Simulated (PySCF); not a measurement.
# Ra at other levels of theory, part 2 of 4

PySCF 2.14.0; each run moves one setting of the base script, with the edits that it forces. The steps go on from the part before.

### 4 M062x (UKS)

Run 2 changes functional: none (Hartree–Fock) → m062x; SCF type: UHF → UKS; step after the SCF: mp2 → analyze.

Contents of input.py:

```python
from pyscf import gto, dft

mol = gto.M(
    atom='Ra 0 0 0',
    basis='jorge-dzp-dkh',
    charge=0,
    spin=0,
    verbose=4,
)
mf = dft.UKS(mol, xc='m062x')
mf = mf.sfx2c1e()
mf.kernel()
mf.analyze()
print('orbital energies (hartree):', [e[max(0, n-3):n+3].round(4) for e, n in zip(mf.mo_energy, mol.nelec)])
```

Run with:

```console
> python input.py
```

Output:

```text
PySCF version 2.14.0

[INPUT] verbose = 4
[INPUT] num. atoms = 1
[INPUT] num. electrons = 88
[INPUT] charge = 0
[INPUT] spin (= nelec alpha-beta = 2S) = 0
[INPUT] symmetry False subgroup None
[INPUT] Mole.unit = angstrom
[INPUT] Symbol           X                Y                Z      unit          X                Y                Z       unit  Magmom
[INPUT]  1 Ra     0.000000000000   0.000000000000   0.000000000000 AA    0.000000000000   0.000000000000   0.000000000000 Bohr   0.0

nuclear repulsion = 0
number of shells = 20
number of NR pGTOs = 143
number of NR cGTOs = 54
basis = jorge-dzp-dkh
ecp = {}

******** <class 'pyscf.x2c.sfx2c1e.sfX2C1eUKS'> ********
method = sfX2C1eUKS
initial guess = minao
damping factor = 0
level_shift factor = 0
DIIS = <class 'pyscf.scf.diis.CDIIS'>
diis_start_cycle = 1
diis_space = 8
diis_damp = 0
SCF conv_tol = 1e-09
SCF conv_tol_grad = None
SCF max_cycles = 50
direct_scf = True
direct_scf_tol = 1e-13
number electrons alpha = 44  beta = 44
XC library pyscf.dft.libxc version 7.0.0
    S. Lehtola, C. Steigemann, M. J.T. Oliveira, and M. A.L. Marques.,  SoftwareX 7, 1–5 (2018)
XC functionals = m062x
    Y. Zhao and D. G. Truhlar.,  Theor. Chem. Acc. 120, 215 (2008)
    Y. Zhao and D. G. Truhlar.,  Theor. Chem. Acc. 120, 215 (2008)
radial grids:
    Treutler-Ahlrichs [JCP 102, 346 (1995); DOI:10.1063/1.469408] (M4) radial grids

becke partition: Becke, JCP 88, 2547 (1988); DOI:10.1063/1.454033
pruning grids: <function nwchem_prune>
grids dens level: 3
symmetrized grids: False
atomic radii adjust function: <function treutler_atomic_radii_adjust>
small_rho_cutoff = 0

******** <class 'pyscf.x2c.sfx2c1e.SpinFreeX2CHelper'> ********
approx = 1e
xuncontract = 1
Set gradient conv threshold to 3.16228e-05
tot grids = 24984
init E= -24964.3830301948
[... the frontier-level lines of each cycle are left out ...]
cycle= 1 E= -24970.3406041296  delta_E= -5.96  |g|= 0.356  |ddm|=  1.3
cycle= 2 E= -24970.3513147402  delta_E= -0.0107  |g|= 0.0476  |ddm|= 1.58
cycle= 3 E= -24970.3523361693  delta_E= -0.00102  |g|= 0.0103  |ddm|= 0.268
cycle= 4 E= -24970.3523863836  delta_E= -5.02e-05  |g|= 6.46e-05  |ddm|= 0.0607
cycle= 5 E= -24970.3523863887  delta_E= -5.15e-09  |g|= 2.3e-06  |ddm|= 0.00122
cycle= 6 E= -24970.3523863888  delta_E= -4.73e-11  |g|= 8.92e-08  |ddm|= 9.62e-06
Extra cycle  E= -24970.3523863888  delta_E= 1.82e-11  |g|= 1.18e-08  |ddm|= 5.73e-07
converged SCF energy = -24970.3523863888  <S^2> = -7.1054274e-15  2S+1 = 1
**** SCF Summaries ****
Total Energy =                      -24970.352386388753075
Nuclear Repulsion Energy =               0.000000000000000
One-electron Energy =               -33936.253958635286835
Two-electron Energy =                 8965.901572246533760
Two-electron Coulomb Energy =         9414.735434406597051
DFT Exchange-Correlation Energy =     -448.833862160063632
**** MO energy ****
                             alpha | beta                alpha | beta
MO #1   energy= -3830.5585967284   | -3830.55859672841  occ= 1 | 1
MO #2   energy= -706.350789829689  | -706.35078982969   occ= 1 | 1
MO #3   energy= -600.613002393424  | -600.613002393424  occ= 1 | 1
MO #4   energy= -600.613002393422  | -600.613002393422  occ= 1 | 1
MO #5   energy= -600.613002393417  | -600.613002393417  occ= 1 | 1
MO #6   energy= -176.876001292488  | -176.876001292489  occ= 1 | 1
MO #7   energy= -146.407476070591  | -146.407476070591  occ= 1 | 1
MO #8   energy= -146.407476070581  | -146.407476070581  occ= 1 | 1
MO #9   energy= -146.40747607056   | -146.40747607056   occ= 1 | 1
MO #10  energy= -116.966759820808  | -116.966759820808  occ= 1 | 1
MO #11  energy= -116.966759820802  | -116.966759820802  occ= 1 | 1
MO #12  energy= -116.9667598208    | -116.9667598208    occ= 1 | 1
MO #13  energy= -116.966759820797  | -116.966759820797  occ= 1 | 1
MO #14  energy= -116.966759820779  | -116.96675982078   occ= 1 | 1
MO #15  energy= -44.1148893557993  | -44.1148893557993  occ= 1 | 1
MO #16  energy= -33.9830502311947  | -33.9830502311946  occ= 1 | 1
MO #17  energy= -33.9830502311822  | -33.983050231182   occ= 1 | 1
MO #18  energy= -33.9830502311697  | -33.9830502311696  occ= 1 | 1
MO #19  energy= -22.5034871798696  | -22.5034871798693  occ= 1 | 1
MO #20  energy= -22.5034871798588  | -22.5034871798585  occ= 1 | 1
MO #21  energy= -22.50348717985    | -22.5034871798501  occ= 1 | 1
MO #22  energy= -22.5034871798488  | -22.5034871798487  occ= 1 | 1
MO #23  energy= -22.503487179841   | -22.5034871798409  occ= 1 | 1
MO #24  energy= -10.856540587441   | -10.8565405874409  occ= 1 | 1
MO #25  energy= -10.8565405873913  | -10.8565405873913  occ= 1 | 1
MO #26  energy= -10.8565405873865  | -10.8565405873864  occ= 1 | 1
MO #27  energy= -10.8565405873838  | -10.8565405873836  occ= 1 | 1
MO #28  energy= -10.856540587379   | -10.8565405873792  occ= 1 | 1
MO #29  energy= -10.856540587375   | -10.8565405873751  occ= 1 | 1
MO #30  energy= -10.8565405873454  | -10.8565405873452  occ= 1 | 1
MO #31  energy= -9.25231189056279  | -9.25231189056269  occ= 1 | 1
MO #32  energy= -6.41120661541589  | -6.41120661541618  occ= 1 | 1
MO #33  energy= -6.41120661536051  | -6.41120661535997  occ= 1 | 1
MO #34  energy= -6.41120661535179  | -6.41120661535181  occ= 1 | 1
MO #35  energy= -2.74861450115205  | -2.74861450115189  occ= 1 | 1
MO #36  energy= -2.74861450114664  | -2.74861450114667  occ= 1 | 1
MO #37  energy= -2.74861450114413  | -2.74861450114412  occ= 1 | 1
MO #38  energy= -2.74861450113257  | -2.74861450113274  occ= 1 | 1
MO #39  energy= -2.74861450112649  | -2.7486145011267   occ= 1 | 1
MO #40  energy= -1.40301339020832  | -1.40301339020829  occ= 1 | 1
MO #41  energy= -0.762848280129499 | -0.762848280129657 occ= 1 | 1
MO #42  energy= -0.762848280119804 | -0.762848280119797 occ= 1 | 1
MO #43  energy= -0.762848280101376 | -0.762848280101718 occ= 1 | 1
MO #44  energy= -0.152491856614615 | -0.152491856614454 occ= 1 | 1
MO #45  energy= 0.0542992639572876 | 0.054299263956948  occ= 0 | 0
MO #46  energy= 0.054299263959195  | 0.0542992639589624 occ= 0 | 0
MO #47  energy= 0.0542992639684833 | 0.0542992639684283 occ= 0 | 0
MO #48  energy= 0.054299263969455  | 0.0542992639692069 occ= 0 | 0
MO #49  energy= 0.0542992639729119 | 0.0542992639727001 occ= 0 | 0
MO #50  energy= 0.339065442540465  | 0.33906544254048   occ= 0 | 0
MO #51  energy= 0.426171600510756  | 0.426171600510846  occ= 0 | 0
MO #52  energy= 0.426171600528299  | 0.426171600528652  occ= 0 | 0
MO #53  energy= 0.426171600540108  | 0.426171600539586  occ= 0 | 0
MO #54  energy= 3250.03836932731   | 3250.03836932731   occ= 0 | 0

To work with the spin densities directly, `use mulliken_meta_spin()` only printing them here.

 ** Mulliken spin pop alpha/beta on meta-lowdin orthogonal AOs **
 ** Mulliken Spin Density (per AO)  **
spin_pop of  0 Ra 1s       -0.00000
spin_pop of  0 Ra 2s       -0.00000
spin_pop of  0 Ra 3s        0.00000
spin_pop of  0 Ra 4s        0.00000
spin_pop of  0 Ra 5s       -0.00000
spin_pop of  0 Ra 6s        0.00000
spin_pop of  0 Ra 7s       -0.00000
spin_pop of  0 Ra 8s        0.00000
spin_pop of  0 Ra 9s        0.00000
spin_pop of  0 Ra 2px       0.00000
spin_pop of  0 Ra 2py       0.00000
spin_pop of  0 Ra 2pz       0.00000
spin_pop of  0 Ra 3px       0.00000
spin_pop of  0 Ra 3py      -0.00000
spin_pop of  0 Ra 3pz       0.00000
spin_pop of  0 Ra 4px      -0.00000
spin_pop of  0 Ra 4py       0.00000
spin_pop of  0 Ra 4pz      -0.00000
spin_pop of  0 Ra 5px       0.00000
spin_pop of  0 Ra 5py       0.00000
spin_pop of  0 Ra 5pz       0.00000
spin_pop of  0 Ra 6px      -0.00000
spin_pop of  0 Ra 6py      -0.00000
spin_pop of  0 Ra 6pz      -0.00000
spin_pop of  0 Ra 7px       0.00000
spin_pop of  0 Ra 7py       0.00000
spin_pop of  0 Ra 7pz       0.00000
spin_pop of  0 Ra 3dxy     -0.00000
spin_pop of  0 Ra 3dyz     -0.00000
spin_pop of  0 Ra 3dz^2    -0.00000
spin_pop of  0 Ra 3dxz     -0.00000
spin_pop of  0 Ra 3dx2-y2   -0.00000
spin_pop of  0 Ra 4dxy      0.00000
spin_pop of  0 Ra 4dyz     -0.00000
spin_pop of  0 Ra 4dz^2    -0.00000
spin_pop of  0 Ra 4dxz      0.00000
spin_pop of  0 Ra 4dx2-y2    0.00000
spin_pop of  0 Ra 5dxy      0.00000
spin_pop of  0 Ra 5dyz     -0.00000
spin_pop of  0 Ra 5dz^2    -0.00000
spin_pop of  0 Ra 5dxz     -0.00000
spin_pop of  0 Ra 5dx2-y2   -0.00000
spin_pop of  0 Ra 6dxy      0.00000
spin_pop of  0 Ra 6dyz     -0.00000
spin_pop of  0 Ra 6dz^2     0.00000
spin_pop of  0 Ra 6dxz      0.00000
spin_pop of  0 Ra 6dx2-y2    0.00000
spin_pop of  0 Ra 4f-3     -0.00000
spin_pop of  0 Ra 4f-2     -0.00000
spin_pop of  0 Ra 4f-1     -0.00000
spin_pop of  0 Ra 4f+0     -0.00000
spin_pop of  0 Ra 4f+1      0.00000
spin_pop of  0 Ra 4f+2     -0.00000
spin_pop of  0 Ra 4f+3      0.00000
 ** Mulliken Spin Density (per atom)  **
spin density of  0 Ra =      0.00000
 ** Mulliken pop alpha/beta on meta-lowdin orthogonal AOs **
 ** Mulliken pop       alpha | beta **
pop of  0 Ra 1s        1.00000 | 1.00000
pop of  0 Ra 2s        0.99996 | 0.99996
pop of  0 Ra 3s        0.99998 | 0.99998
pop of  0 Ra 4s        1.00000 | 1.00000
pop of  0 Ra 5s        0.99994 | 0.99994
pop of  0 Ra 6s        0.99988 | 0.99988
pop of  0 Ra 7s        0.99809 | 0.99809
pop of  0 Ra 8s        0.00116 | 0.00116
pop of  0 Ra 9s        0.00099 | 0.00099
pop of  0 Ra 2px       1.00000 | 1.00000
pop of  0 Ra 2py       1.00000 | 1.00000
pop of  0 Ra 2pz       1.00000 | 1.00000
pop of  0 Ra 3px       1.00000 | 1.00000
pop of  0 Ra 3py       1.00000 | 1.00000
pop of  0 Ra 3pz       1.00000 | 1.00000
pop of  0 Ra 4px       1.00000 | 1.00000
pop of  0 Ra 4py       1.00000 | 1.00000
pop of  0 Ra 4pz       1.00000 | 1.00000
pop of  0 Ra 5px       1.00000 | 1.00000
pop of  0 Ra 5py       1.00000 | 1.00000
pop of  0 Ra 5pz       1.00000 | 1.00000
pop of  0 Ra 6px       0.99953 | 0.99953
pop of  0 Ra 6py       0.99953 | 0.99953
pop of  0 Ra 6pz       0.99953 | 0.99953
pop of  0 Ra 7px       0.00047 | 0.00047
pop of  0 Ra 7py       0.00047 | 0.00047
pop of  0 Ra 7pz       0.00047 | 0.00047
pop of  0 Ra 3dxy      1.00000 | 1.00000
pop of  0 Ra 3dyz      1.00000 | 1.00000
pop of  0 Ra 3dz^2     1.00000 | 1.00000
pop of  0 Ra 3dxz      1.00000 | 1.00000
pop of  0 Ra 3dx2-y2    1.00000 | 1.00000
pop of  0 Ra 4dxy      1.00000 | 1.00000
pop of  0 Ra 4dyz      1.00000 | 1.00000
pop of  0 Ra 4dz^2     1.00000 | 1.00000
pop of  0 Ra 4dxz      1.00000 | 1.00000
pop of  0 Ra 4dx2-y2    1.00000 | 1.00000
pop of  0 Ra 5dxy      0.99998 | 0.99998
pop of  0 Ra 5dyz      0.99998 | 0.99998
pop of  0 Ra 5dz^2     0.99998 | 0.99998
pop of  0 Ra 5dxz      0.99998 | 0.99998
pop of  0 Ra 5dx2-y2    0.99998 | 0.99998
pop of  0 Ra 6dxy      0.00002 | 0.00002
pop of  0 Ra 6dyz      0.00002 | 0.00002
pop of  0 Ra 6dz^2     0.00002 | 0.00002
pop of  0 Ra 6dxz      0.00002 | 0.00002
pop of  0 Ra 6dx2-y2    0.00002 | 0.00002
pop of  0 Ra 4f-3      1.00000 | 1.00000
pop of  0 Ra 4f-2      1.00000 | 1.00000
pop of  0 Ra 4f-1      1.00000 | 1.00000
pop of  0 Ra 4f+0      1.00000 | 1.00000
pop of  0 Ra 4f+1      1.00000 | 1.00000
pop of  0 Ra 4f+2      1.00000 | 1.00000
pop of  0 Ra 4f+3      1.00000 | 1.00000
In total            44.00000 | 44.00000
 ** Mulliken atomic charges   ( Nelec_alpha | Nelec_beta ) **
charge of  0Ra =     -0.00000  (    44.00000     44.00000 )
Dipole moment(X, Y, Z, Debye): -0.00000,  0.00000,  0.00000
orbital energies (hartree): [array([-0.7628, -0.7628, -0.1525,  0.0543,  0.0543,  0.0543]), array([-0.7628, -0.7628, -0.1525,  0.0543,  0.0543,  0.0543])]
```

Wall time 3.1 s (1 thread, shared host).

Outcome: E(SCF) = -24970.352386 Eh, 6 cycles.

(Part 2 of 4 ends here.)
